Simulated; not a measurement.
# PbO: response to strain

PbO is deformed so: equal xy, yz and zx engineering shear strains of +2 %. What stress and forces result, by LAPW, PAW and all-electron datasets made for the crystal?

Method: DFT LDA, scalar-relativistic.

## 1. The structure to begin with

Symmetry: P4/nmm, No. 129, tetragonal system. The conventional cell has a = 3.974 Å, b = 3.974 Å, c = 5.022 Å, α = 90.00°, β = 90.00°, γ = 90.00°. Pb (site symmetry 4mm) is surrounded by 4 O at 2.31 Å. Around O (site symmetry -4m2) lie 4 Pb at 2.31 Å.

As a file:

```cif
data_structure
_symmetry_space_group_name_H-M 'P 1'
_symmetry_Int_Tables_number 1
_cell_length_a 3.9744
_cell_length_b 3.9744
_cell_length_c 5.0220
_cell_angle_alpha 90.000
_cell_angle_beta 90.000
_cell_angle_gamma 90.000
_cell_volume 79.33
loop_
_atom_site_label
_atom_site_type_symbol
_atom_site_fract_x
_atom_site_fract_y
_atom_site_fract_z
_atom_site_occupancy
Pb1 Pb 0.00000 0.50000 0.23510 1
Pb2 Pb 0.50000 0.00000 0.76490 1
O1 O 0.00000 0.00000 0.00000 1
O2 O 0.50000 0.50000 0.00000 1
```

Atoms are numbered in the order of the input: Pb1, Pb2, O3, O4.

## 2. The deformed structure

Space group P4/nmm before, C2/m after.

## 3. LAPW, all electrons

input.yaml reads:

```yaml
crystal:
  lattice:
    - [3.9744, 0.039744, 0.039744]
    - [0.039744, 3.9744, 0.039744]
    - [0.05022, 0.05022, 5.022]
  atoms:
    - { symbol: Pb, position: [0.0, 0.5, 0.2351] }
    - { symbol: Pb, position: [0.5, 0.0, 0.7649] }
    - { symbol: O, position: [0.0, 0.0, 0.0] }
    - { symbol: O, position: [0.5, 0.5, 0.0] }
kpoints:
  mp_grid: { grid: [7, 7, 6] }
  band_path:
    path:
      - [0.0, 0.0, 0.0]
      - [0.4903402537, -0.4903402537, 0.0]
      - [-0.4903402537, -0.5096597463, 0.0]
      - [-0.5, -0.5, 0.0]
      - [0.0, 0.0, 0.0]
      - [-0.5, -0.5, -0.5]
      - [-0.4826955513, -0.5173044487, -0.5]
      - [0.4826955513, -0.4826955513, -0.5]
      - [0.0, 0.0, -0.5]
    npoints: 5
scf:
  occupations: { method: fermi_dirac, width: 0.03 }
hamiltonian:
  xc: lda
  pseudopotentials: { kind: all_electron, lapw: { basis_error: 0.001 } }
output:
  forces: true
  stress: true
  eigenvalues: true
```

On the command line:

```bash
> dft run input.yaml --threads 1 --pin off --max-ram 4096MiB --backend cpu --events-out ev --progress --plain --runs-dir out
```

Output, shortened:

```text
LAPW: plane waves up to 9.296 Å⁻¹, error target 1.0e-3 eV per atom; small_component_spin mean_spin; O in spheres of 1.009 Å, 8 of its electrons in bands, Dirac shells []; Pb in spheres of 1.282 Å, 46 of its electrons in bands, Dirac shells []
[...]
Pseudopotentials: kind: all_electron
Pseudopotential: Pb, LAPW, valence charge 46, Koelling and Harmon's equation, gaussian nucleus
Pseudopotential: O, LAPW, valence charge 8, Koelling and Harmon's equation, gaussian nucleus
Functional definition: SPW92
[...]
Crystal: 4 atoms, lattice volume = 79.303 Å³
Basis set: ecut = 329.26652165051087 eV, 1067 PW (Γ), exchange–correlation at level 2
Bands: 65, of which v1, the nominal top of the filled ones, is band 54 counted from 1 (53 counted from 0)
Symmetry: 4 space group operations
Space group: C2/m (ITA 12), of the structure as read, at distance tolerance 4.3e-5 Å
k-points: 88 of 294
[...]
SCF iter   1: F=—  HF=-1139601.792450 eV  |F-HF|=—  |Δ(HF+E_count)|=         —  Δρ=8.48e-2  dr2=9.66e0  ethr=8.95e-3  ⟨swp⟩=2.0  Hψ=34457  notcnv=0
[...]
the basis was enlarged: its passes take 477.2 KiB over the memory plan, 1 of 1 planned eigensolver slots
[...]
SCF iter  10: F=-1139597.352944 eV  HF=-1139597.352944 eV  |F-HF|=4.63e-8  |Δ(HF+E_count)|=   6.64e-8  Δρ=5.83e-6  dr2=5.93e-8  ethr=6.10e-10  ⟨swp⟩=2.8  Hψ=16465  notcnv=0
[...]
NSCF: frozen V_eff on 41 k-points
SCF converged after 10 iterations
Free energy (F): -1139597.352944 eV
[...]
E sigma→0 (E₀):  -1139597.352944 eV
Fermi energy:    12.493748 eV
[...]
--- Forces (eV/Å), atoms counted from 1 ---
  atom   1  Pb    -0.11928360    -0.11928360    -0.14951329
  atom   2  Pb     0.11928360     0.11928360     0.14951329
  atom   3  O     -0.07138193     0.07138193     0.00000000
  atom   4  O      0.07138193    -0.07138193    -0.00000000
[...]
--- Stress (GPa, compression-positive) ---
       -1.853312      -1.176593      -0.812037
       -1.176593      -1.853312      -0.812037
       -0.812037      -0.812037      -1.413696
  P = ⅓ Tr σ = -1.7068 GPa (-17.068 kbar)
--- Band table (eV; the first three rows and the last of 88) ---
[...]
```

Wall time 99 s (1 thread of Intel Xeon Platinum 8488C (Sapphire Rapids), shared host); peak memory 1 GiB.

Result: pressure -1.71 GPa; gap 1.19 eV, indirect from Γ–C to C; largest force 0.225 eV/Å.

## 4. PAW with frozen cores

input.yaml reads:

```yaml
crystal:
  lattice:
    - [3.9744, 0.039744, 0.039744]
    - [0.039744, 3.9744, 0.039744]
    - [0.05022, 0.05022, 5.022]
  atoms:
    - { symbol: Pb, position: [0.0, 0.5, 0.2351] }
    - { symbol: Pb, position: [0.5, 0.0, 0.7649] }
    - { symbol: O, position: [0.0, 0.0, 0.0] }
    - { symbol: O, position: [0.5, 0.5, 0.0] }
kpoints:
  mp_grid: { grid: [7, 7, 6] }
scf:
  occupations: { method: fermi_dirac, width: 0.03 }
hamiltonian:
  xc: lda
  pseudopotentials: { kind: paw }
output:
  forces: true
  stress: true
  eigenvalues: true
  efg: { contact_densities: true }
  write_density: true
  write_potential: true
  elf: true
  volumetric_format: npy
```

On the command line:

```bash
> dft run input.yaml --threads 1 --pin off --max-ram 4096MiB --backend cpu --events-out ev --progress --plain --runs-dir out
```

Output:

```text
Pb: output.efg is read without spin–orbit coupling, which moves field gradients at and beside such atoms by some per cent and up to a factor of two; PAW files take it under magnetization.noncollinear and magnetization.spin_orbit
Engine: dft
Pseudopotentials: kind: paw
Pseudopotential: Pb, paw, valence charge 14, recommended cutoff 420 eV (normal)
Pseudopotential: O, paw, valence charge 6, recommended cutoff 420 eV (normal)
[... 1 set-up line as earlier in the session ...]
  exchange = slater_x
  correlation = pw_c
Crystal: 4 atoms, lattice volume = 79.303 Å³
Basis set: ecut = 420 eV, 1549 PW (Γ)
Bands: 24, of which v1, the nominal top of the filled ones, is band 20 counted from 1 (19 counted from 0)
[... 2 set-up lines as earlier in the session ...]
k-points: 88 of 294
Non-local potential: Pb, projectors of the file, l = 0: 2, l = 1: 2, l = 2: 2, l = 3: 2
Non-local potential: O, projectors of the file, l = 0: 2, l = 1: 2, l = 2: 1
PAW form: soft (Blöchl's): semilocal exchange-correlation on the pseudo side does not see the compensation charge
PAW frozen core: Pb, regenerated for the run's functional, and the local potential with it (the file was generated under x = pbe(κ = 0.804, μ = 0.2195149727645171), c = pbe(β = 0.06672455060314922))
PAW frozen core: O, regenerated for the run's functional, and the local potential with it (the file was generated under x = pbe(κ = 0.804, μ = 0.2195149727645171), c = pbe(β = 0.06672455060314922))
PAW one-centre angular grid: Pb, 590 points (default); XC on 64 Gauss nodes
PAW one-centre angular grid: O, 110 points (default); XC on 64 Gauss nodes
Initial density: superposition of atomic densities (neutral atoms: chi_scale 0, normalization atom), corrected by the library's trained network
Initial wavefunctions: pseudopotential atomic-orbital guess
Functional: x = slater, c = lda
SCF iter   1: F=—  HF=-24314.580573 eV  |F-HF|=—  |Δ(HF+E_count)|=         —  Δρ=1.43e-2  dr2=1.63e-1  ethr=1.77e-3  ⟨swp⟩=6.2  Hψ=9712  notcnv=0
preconditioner: auto → Resta (q_TF=auto, 2.434 Å⁻¹)  ε∞=4.0  [insulator: Δε(μ)=1.280 eV  Ē_g=15.138 eV  σ=0.030 eV  W_gap=1.00  n_scr=18 (ndim 8)  ℏωp=26.4 eV  f_vac=0.037  D(μ)=0.00/eV (n_scr^D=0)  ε∞_Penn≈4.0]
SCF iter   2: F=—  HF=-24314.553532 eV  |F-HF|=—  |Δ(HF+E_count)|=   2.70e-2  Δρ=6.86e-3  dr2=2.78e-2  ethr=4.08e-4  ⟨swp⟩=2.3  Hψ=3720  notcnv=0
SCF iter   3: F=—  HF=-24314.547564 eV  |F-HF|=—  |Δ(HF+E_count)|=   5.97e-3  Δρ=1.80e-3  dr2=1.61e-3  ethr=6.94e-5  ⟨swp⟩=2.0  Hψ=3003  notcnv=0
SCF iter   4: F=—  HF=-24314.546984 eV  |F-HF|=—  |Δ(HF+E_count)|=   5.80e-4  Δρ=2.93e-4  dr2=6.81e-5  ethr=4.04e-6  ⟨swp⟩=2.1  Hψ=3269  notcnv=0
SCF iter   5: F=—  HF=-24314.546980 eV  |F-HF|=—  |Δ(HF+E_count)|=   3.92e-6  Δρ=4.68e-5  dr2=2.96e-6  ethr=1.70e-7  ⟨swp⟩=2.0  Hψ=2788  notcnv=0
SCF iter   6: F=—  HF=-24314.546980 eV  |F-HF|=—  |Δ(HF+E_count)|=   9.87e-8  Δρ=1.80e-5  dr2=4.84e-7  ethr=7.39e-9  ⟨swp⟩=2.0  Hψ=2576  notcnv=0
SCF iter   7: F=-24314.546980 eV  HF=-24314.546980 eV  |F-HF|=1.14e-9  |Δ(HF+E_count)|=   3.70e-8  Δρ=2.60e-6  dr2=5.47e-9  ethr=2.50e-10  ⟨swp⟩=11.3  Hψ=16388  notcnv=0
SCF 1 converged in 7 iterations: F = -24314.546980 eV  dr2 = 5.47e-9
SCF converged after 7 iterations
Free energy (F): -24314.546980 eV
Harris-Foulkes:  -24314.546980 eV  (|F-HF|=1.14e-9)
Internal energy: -24314.546980 eV  (E = F + TS)
E sigma→0 (E₀):  -24314.546980 eV
Fermi energy:    8.883118 eV
--- Per-component energies (eV) ---
  E_band       = -115.545198
  E_kinetic    = 926.811092
  E_local      = -3133.570901  (includes V_loc(G=0)·N_el)
  E_nonlocal   = 810.168831
  E_hartree    = 1241.346620
  E_xc         = -582.459738
  E_vxc        = -452.589060  (∫ρ·V_xc dr)
  E_paw        = -20500.932425  (= ΣΔE_a)
  E_vpaw       = -749.065077  (= ΣTr[D̂ρ^β])
  E_aug_tail   = 0.004931  (compensation charges beyond the density's cutoff)
  E_ewald      = -3075.953805
  E_core_change = 0.038416  (= ΣΔE_core)
  E_smearing   = -0.000000  (= −TS)
  E_closure    = 0.000000  (closes the sum)
  Σ components = -24314.546980   (vs F -24314.546980, Δ=0.00e0)
--- Forces (eV/Å), atoms counted from 1 ---
  atom   1  Pb    -0.11866607    -0.11866607    -0.15548711
  atom   2  Pb     0.11866607     0.11866607     0.15548711
  atom   3  O     -0.07072248     0.07072248    -0.00000000
  atom   4  O      0.07072248    -0.07072248     0.00000000
  max |Σ_I F_I| component: 0.00e0 eV/Å
--- Stress (GPa, compression-positive) ---
       -1.901307      -1.180925      -0.809315
       -1.180925      -1.901307      -0.809315
       -0.809315      -0.809315      -1.444331
  P = ⅓ Tr σ = -1.7490 GPa (-17.490 kbar)
--- PAW observables at the nuclei: V_zz in 10²¹ V/m², potentials from the cell's mean, atoms counted from 1 ---
  atom   1  Pb V_zz =   -22.439912   η = 0.0391   by run symmetry: allowed
            electrostatic potential = -17479.624603 V   contact ρ = 16469023.170834 e/Å³
  atom   2  Pb V_zz =   -22.439912   η = 0.0391   by run symmetry: allowed
            electrostatic potential = -17479.624603 V   contact ρ = 16469023.170834 e/Å³
  atom   3  O  V_zz =    +0.714741   η = 0.2000   by run symmetry: allowed
            electrostatic potential = -626.480468 V   contact ρ = 2127.486616 e/Å³
  atom   4  O  V_zz =    +0.714741   η = 0.2000   by run symmetry: allowed
            electrostatic potential = -626.480468 V   contact ρ = 2127.486616 e/Å³
--- Band table (eV; the first three rows and the last of 88) ---
  k-point 0: bands = ["-10.0431", "-9.5072", "-7.7508", "-7.7264", "-7.6667", "-7.6594", "-7.5649", "-7.5066", "-7.4924", "-7.4851", "-7.4553", "-5.9900", "0.8805", "1.5182", "3.8051", "3.8310", "6.3521", "6.4513", "6.5815", "8.1445", "10.4700", "13.4485", "13.7516", "13.8684"]
  k-point 1: bands = ["-10.0366", "-9.5030", "-7.7392", "-7.7163", "-7.6677", "-7.6556", "-7.5593", "-7.5178", "-7.5066", "-7.4888", "-7.4622", "-5.9866", "0.2524", "2.3174", "3.8434", "3.8709", "6.3461", "6.4408", "6.5748", "8.0056", "10.2398", "13.0446", "13.0993", "13.4114"]
  k-point 2: bands = ["-10.0233", "-9.4946", "-7.7102", "-7.6912", "-7.6843", "-7.6309", "-7.5457", "-7.5453", "-7.5407", "-7.4983", "-7.4783", "-5.9799", "-0.3207", "3.3092", "3.9311", "3.9536", "6.3326", "6.4215", "6.5601", "7.5615", "10.0023", "12.3401", "12.4395", "12.7532"]
  k-point 87: bands = ["-9.6814", "-9.6484", "-7.6204", "-7.5975", "-7.5686", "-7.5474", "-7.5392", "-7.5341", "-7.5128", "-7.5109", "-6.6216", "-6.5162", "-0.1513", "0.1022", "3.9803", "4.2629", "5.9082", "6.2844", "6.9568", "7.0062", "11.6185", "11.7894", "12.1566", "13.0765"]
```

It took 8.8 s on 1 thread of Intel Xeon Platinum 8488C (Sapphire Rapids), shared host; peak memory 0.53 GiB.

This run gives: pressure -1.75 GPa; gap on the k mesh 1.43 eV; largest force 0.229 eV/Å; Vzz Pb1 -22.44 (η = 0.04), O3 0.71 (η = 0.20) (10²¹ V/m²).

The fields are shown in the conventional cell of this run's space group, carried over from its grid by interpolation.

Density in a lattice plane of the grid's cell (edges 5.68 and 5.56 Å, at 0.000 of the third edge), which holds O.

Ten even steps from '0' (0.13 e/Å³) to '9' (7.64 e/Å³):
```
763100000136763100000136
321000000012321000000012
000000000000000000000000
000000000000000000000000
000000000000000000000000
000000000000000000000000
000000000000000000000000
321000000012321000000012
763100000136763100000136
984100000148984100000148
763100000136763100000136
321000000012321000000012
000000000000000000000000
000000000000000000000000
000000000000000000000000
000000000000000000000000
000000000000000000000000
321000000012321000000012
763100000136763100000136
984100000148984100000148
```
Columns run along the first of these edges and rows up along the second, over one cell in 24 and 20 even steps from the bottom left corner. Atoms in the plane (fractional): O at (0.00, 0.00), O at (0.50, 0.50), O at (1.00, 0.50), O at (0.50, 1.00).

ELF in the same plane.

Ten even steps from ' ' (0.06) to '@' (0.81):
```
**%%@@%%++..  ..++%%@@%%**%%@@%%++..  ..++%%@@%%
@@@@@@##--      --**@@@@@@@@@@**--      --##@@@@
%%##**--..........--++##%%##++--..........--**##
::::..................::::::..................::
        ..::::::..              ..::::::..      
::::..................::::::..................::
%%##**--..........--++##%%##++--..........--**##
@@@@@@##--      --**@@@@@@@@@@**--      --##@@@@
**%%@@%%++..  ..++%%@@%%**%%@@%%++..  ..++%%@@%%
::++@@@@**..  ..**@@@@++::++@@@@**..  ..**@@@@++
**%%@@%%++..  ..++%%@@%%**%%@@%%++..  ..++%%@@%%
@@@@@@**--      --##@@@@@@@@@@##--      --**@@@@
%%##++--..........--**##%%##**--..........--++##
::::..................::::::..................::
        ..::::::..              ..::::::..      
::::..................::::::..................::
%%##++--..........--**##%%##**--..........--++##
@@@@@@**--      --##@@@@@@@@@@##--      --**@@@@
**%%@@%%++..  ..++%%@@%%**%%@@%%++..  ..++%%@@%%
::++@@@@**..  ..**@@@@++::++@@@@**..  ..**@@@@++
```
Columns run along the first of these edges and rows up along the second, over one cell in 24 and 20 even steps from the bottom left corner. Atoms in the plane (fractional): O at (0.00, 0.00), O at (0.50, 0.50), O at (1.00, 0.50), O at (0.50, 1.00).

Both are smooth fields of the valence electrons: close to the nuclei they are not physical.

The highest ELF values outside the cores: 0.83 in the shell around O, 0.6 Å from O; 0.60 beside Pb, off the lines to its neighbours, 1.5 Å from Pb.

[end of part 1 of 2]
